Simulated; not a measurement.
MgCdS2:

```
Cd S Mg
1.0
     3.80768    0.00000    0.00000
     0.00000    3.80768    0.00000
     0.00000    0.00000    5.38570
Cd S Mg
1 2 1
Direct
  0.00000 0.00000 0.00000
  0.50000 0.50000 0.00000
  0.00000 0.00000 0.50000
  0.50000 0.50000 0.50000
```

The cell comes from a database or a generator and needn't be the stable form of this composition.

| Quantity | Value |
| --- | --- |
| Program | unnamed code |
| Task | single point |
| Functional | PBEsol |
| Potentials or basis | all-electron LAPW, scalar-relativistic |
| Cutoff | 215 eV (chosen from the basis error) |
| Basis error allowed | 0.001 eV/atom |
| k mesh | 7 × 7 × 5 |
| Occupations | fermi-dirac, width 0.05 eV |
| Spin | no spin polarisation |

On this cell: pressure -3.1 GPa; largest force under 0.003 eV/Å; band gap on the k mesh 0.68 eV, indirect (least direct gap 1.27 eV).

The same run follows on a disturbed copy (atoms moved at random, drawn with an rms of 0.05 Å):

```xyz
4
Lattice="3.8077 0.0000 0.0000 0.0000 3.8077 0.0000 0.0000 0.0000 5.3857" Properties=species:S:1:pos:R:3 pbc="T T T"
Cd    0.0156   -0.0331    0.0229
S     1.8776    1.9329    0.0038
S    -0.0047   -0.0117    2.6454
Mg    1.9024    1.8637    2.7235
```

**Question.** What changes?

**Answer.** The energy moves by +4.8 meV/atom; pressure -2.9 GPa; largest force 0.332 eV/Å; band gap on the k mesh 0.70 eV, indirect (least direct gap 1.28 eV).

Forces on the atoms (eV/Å):
```
Cd  -0.100  0.139 -0.168
S    0.129 -0.202 -0.117
S   -0.028  0.022  0.330
Mg  -0.001  0.040 -0.045
```

Stress tensor (GPa, compression positive):
```
-2.99 -0.16 -0.03
-0.16 -3.01  0.04
-0.03  0.04 -2.82
```

Caveats: an odd mesh through Γ misses points on the zone boundary, where band edges often lie.

Time and hardware: of two timed runs behind this (PBEsol single point; inputs of 4 atoms), the shorter took 11 s of wall time and the longer 79 s, on 2 threads of Arm Neoverse V1. Launch command: `dft run input.yaml --threads 2 --pin off --max-ram 8192MiB --backend cpu --events-out ev --progress --plain --runs-dir out`. The hosts were shared, so the times are rough. The program was a development build.
